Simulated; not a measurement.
# SnO2: interstitial Si, part 3 of 4

Aim: put interstitial Si into a supercell of SnO2, relax it, and see where its spin, its levels and any extra charge sit.

DFT PBE, scalar-relativistic, plane waves, PAW.

## (5) Energy-resolved densities of the defect cell

Contents of input.yaml:

```yaml
crystal:
  lattice:
    - [-5.175256, 5.175256, 5.175256]
    - [5.175256, -5.175256, 5.175256]
    - [5.175256, 5.175256, -5.175256]
  atoms:
    - { symbol: Sn, position: [0.5068089418, 0.3060951029, 0.2589005032] }
    - { symbol: Sn, position: [0.0014005016, 0.7569384502, 0.2580925362] }
    - { symbol: Sn, position: [0.0022449112, 0.220081152, 0.7493916859] }
    - { symbol: Sn, position: [0.5095319964, 0.753134982, 0.7483533611] }
    - { symbol: Sn, position: [0.7534781099, 0.2543387218, -0.0074904303] }
    - { symbol: Sn, position: [0.1551089045, 0.6515220932, -0.0360843535] }
    - { symbol: Sn, position: [0.2505801575, 0.254057878, 0.5037900669] }
    - { symbol: Sn, position: [0.7532346329, 0.7548587361, 0.5045308494] }
    - { symbol: Sn, position: [0.7769428128, 0.0129524978, 0.2654980459] }
    - { symbol: Sn, position: [0.2448814859, 0.4979088733, 0.2715904881] }
    - { symbol: Sn, position: [0.2605441706, 0.0095721369, 0.7373936188] }
    - { symbol: Sn, position: [0.7340892228, 0.4874576741, 0.7418417391] }
    - { symbol: Sn, position: [0.002144457, -0.0042751598, -0.0049397096] }
    - { symbol: Sn, position: [0.507856524, 0.5147067213, 0.0071017831] }
    - { symbol: Sn, position: [0.4989065822, 0.0037294269, 0.4904049289] }
    - { symbol: Sn, position: [0.0011074962, 0.499778722, 0.4985820252] }
    - { symbol: O, position: [0.0088441327, 0.0806994661, 0.2472019118] }
    - { symbol: O, position: [0.4941122705, 0.5713235384, 0.2526095181] }
    - { symbol: O, position: [0.5124413768, 0.1100850725, 0.7417122729] }
    - { symbol: O, position: [-0.0350357066, 0.5836501051, 0.7151213828] }
    - { symbol: O, position: [0.0984157694, 0.2513779764, 0.015569046] }
    - { symbol: O, position: [0.5900929472, 0.763437499, 0.0035123316] }
    - { symbol: O, position: [0.589126254, 0.2564099175, 0.4913826862] }
    - { symbol: O, position: [0.098860192, 0.7524384826, 0.5022867325] }
    - { symbol: O, position: [0.2964930765, 0.0412004932, 0.1046905784] }
    - { symbol: O, position: [0.7553596813, 0.5063265802, 0.0758854213] }
    - { symbol: O, position: [0.7459095417, -0.0017057317, 0.5862778449] }
    - { symbol: O, position: [0.2538274173, 0.5118865725, 0.5904451917] }
    - { symbol: O, position: [0.6249485959, 0.1295804407, 0.1461814867] }
    - { symbol: O, position: [0.1569817352, 0.6507047118, 0.1899015487] }
    - { symbol: O, position: [0.1461754894, 0.1384203492, 0.6325817273] }
    - { symbol: O, position: [0.673094967, 0.6668176077, 0.6670254948] }
    - { symbol: O, position: [0.3461902094, 0.3545022419, 0.3612691196] }
    - { symbol: O, position: [0.8281073724, 0.8288063103, 0.3310712266] }
    - { symbol: O, position: [0.8746004118, 0.3635642531, 0.8506571671] }
    - { symbol: O, position: [0.3588399942, 0.8656702157, 0.8405960244] }
    - { symbol: O, position: [0.2524121299, 0.0012849706, 0.4032505353] }
    - { symbol: O, position: [0.7620582359, 0.512816962, 0.3908096119] }
    - { symbol: O, position: [0.7544274478, 0.0042386109, 0.9112266168] }
    - { symbol: O, position: [0.2386950757, 0.4652492657, 0.8909107069] }
    - { symbol: O, position: [0.4212286026, 0.2595371327, -0.0115210253] }
    - { symbol: O, position: [0.9387786913, 0.7482568431, -9.1141e-05] }
    - { symbol: O, position: [0.9237078987, 0.2529661492, 0.5054556356] }
    - { symbol: O, position: [0.4232424899, 0.7591278311, 0.5061886294] }
    - { symbol: O, position: [-0.0168453188, 0.3843616499, 0.2492330801] }
    - { symbol: O, position: [0.5202191656, 0.9199187729, 0.2540184812] }
    - { symbol: O, position: [0.495387892, 0.4216736416, 0.7512278278] }
    - { symbol: O, position: [0.0113529409, 0.9319627069, 0.7514418008] }
    - { symbol: Si, position: [0.4143597166, -0.0636879635, 0.063325497] }
magnetization:
  spin_polarized: true
basis:
  ecutwfc: 420
  fft_grid_basis: typed
kpoints:
  mp_grid: { grid: [2, 2, 2] }
hamiltonian:
  xc: pbe
  pseudopotentials: { kind: paw }
scf:
  occupations: { method: gaussian, width: 0.05 }
  n_extra_bands: 18
output:
  forces: true
  stress: false
  eigenvalues: true
  bader: false
  write_density: false
  volumetric_format: npy
  populations: true
  band_densities:
    - { e_range: [-0.25, 0.25] }
    - { e_range: [-1.2, 0.0] }
    - { e_range: [0.0, 1.2] }
  dos:
    e_range: [-30, 8]
    de: 0.02
    method: { smearing: { sigma: 0.03, scheme: gaussian } }
    projected: { site_lists: { O: [O], Si: [Si], Sn: [Sn] } }
checkpoint:
  read: start.run
  write: ck
  compress: false
  write_wavefunctions: false
  write_every: 100000
```

Started as:

```bash
> dft run input.yaml --threads 4 --pin off --max-ram 10240MiB --backend cpu --events-out ev --progress --plain --runs-dir out
```

Log, cut to the lines that bear on the results:

```text
Warning: checkpoint.read: spin seed differs: saved bffc4541fc89…, current 4e2197ed297b…; the loaded state replaces the seed-built initial guess (but the starting_ns of a DFT+U solve that opens without the state's occupation matrices), so the run may converge into the producing seed's [...]
Warning: RAYON_NUM_THREADS=4 ignored (pool sized by the plan → 4); use --threads N
scf.n_extra_bands = 18 over 210 filled bands (N_el = 420.0): the run solves 228 bands
[...]
Pseudopotentials: kind: paw
Pseudopotential: Sn, paw, valence charge 14, recommended cutoff 420 eV (normal), Sn.paw
[...]
    41      O      6.7620    -0.0000
    42      O      6.7959     0.0000
    43      O      6.7868    -0.0000
    44      O      6.7879    -0.0000
    45      O      6.7648     0.0000
    46      O      6.7842     0.0000
    47      O      6.7707    -0.0000
    48     Si      2.6815    -0.0000
  spilling = 0.005160 (of n_electrons = 420.000000)
--- Band densities, each state counted as filled ---
  window                                       electrons  max residual (eV)  cut levels
  e_range: [-0.25, 0.25]             1.000000 + 1.000000             1.4e-6           0
  e_range: [-1.2, 0]                 1.000000 + 1.000000             1.3e-6           0
  e_range: [0, 1.2]                  2.750000 + 2.750000             1.7e-6           0
```

Wall time 1.8 min (4 threads of Intel Xeon Platinum 8488C (Sapphire Rapids), shared host); peak memory 3.8 GiB.

A state near the Fermi level.

The state is spread through the supercell, as for a shallow or band-like state: about 25 % lies on the atoms within 3.2 Å of the site, which are 30 % of all atoms. Its character is Sn 5s (40 %), O 2p (35 %) and O 2s (15 %). The perfect supercell's gap is 0.6 eV at this level.

(Continued in part 4 of 4.)
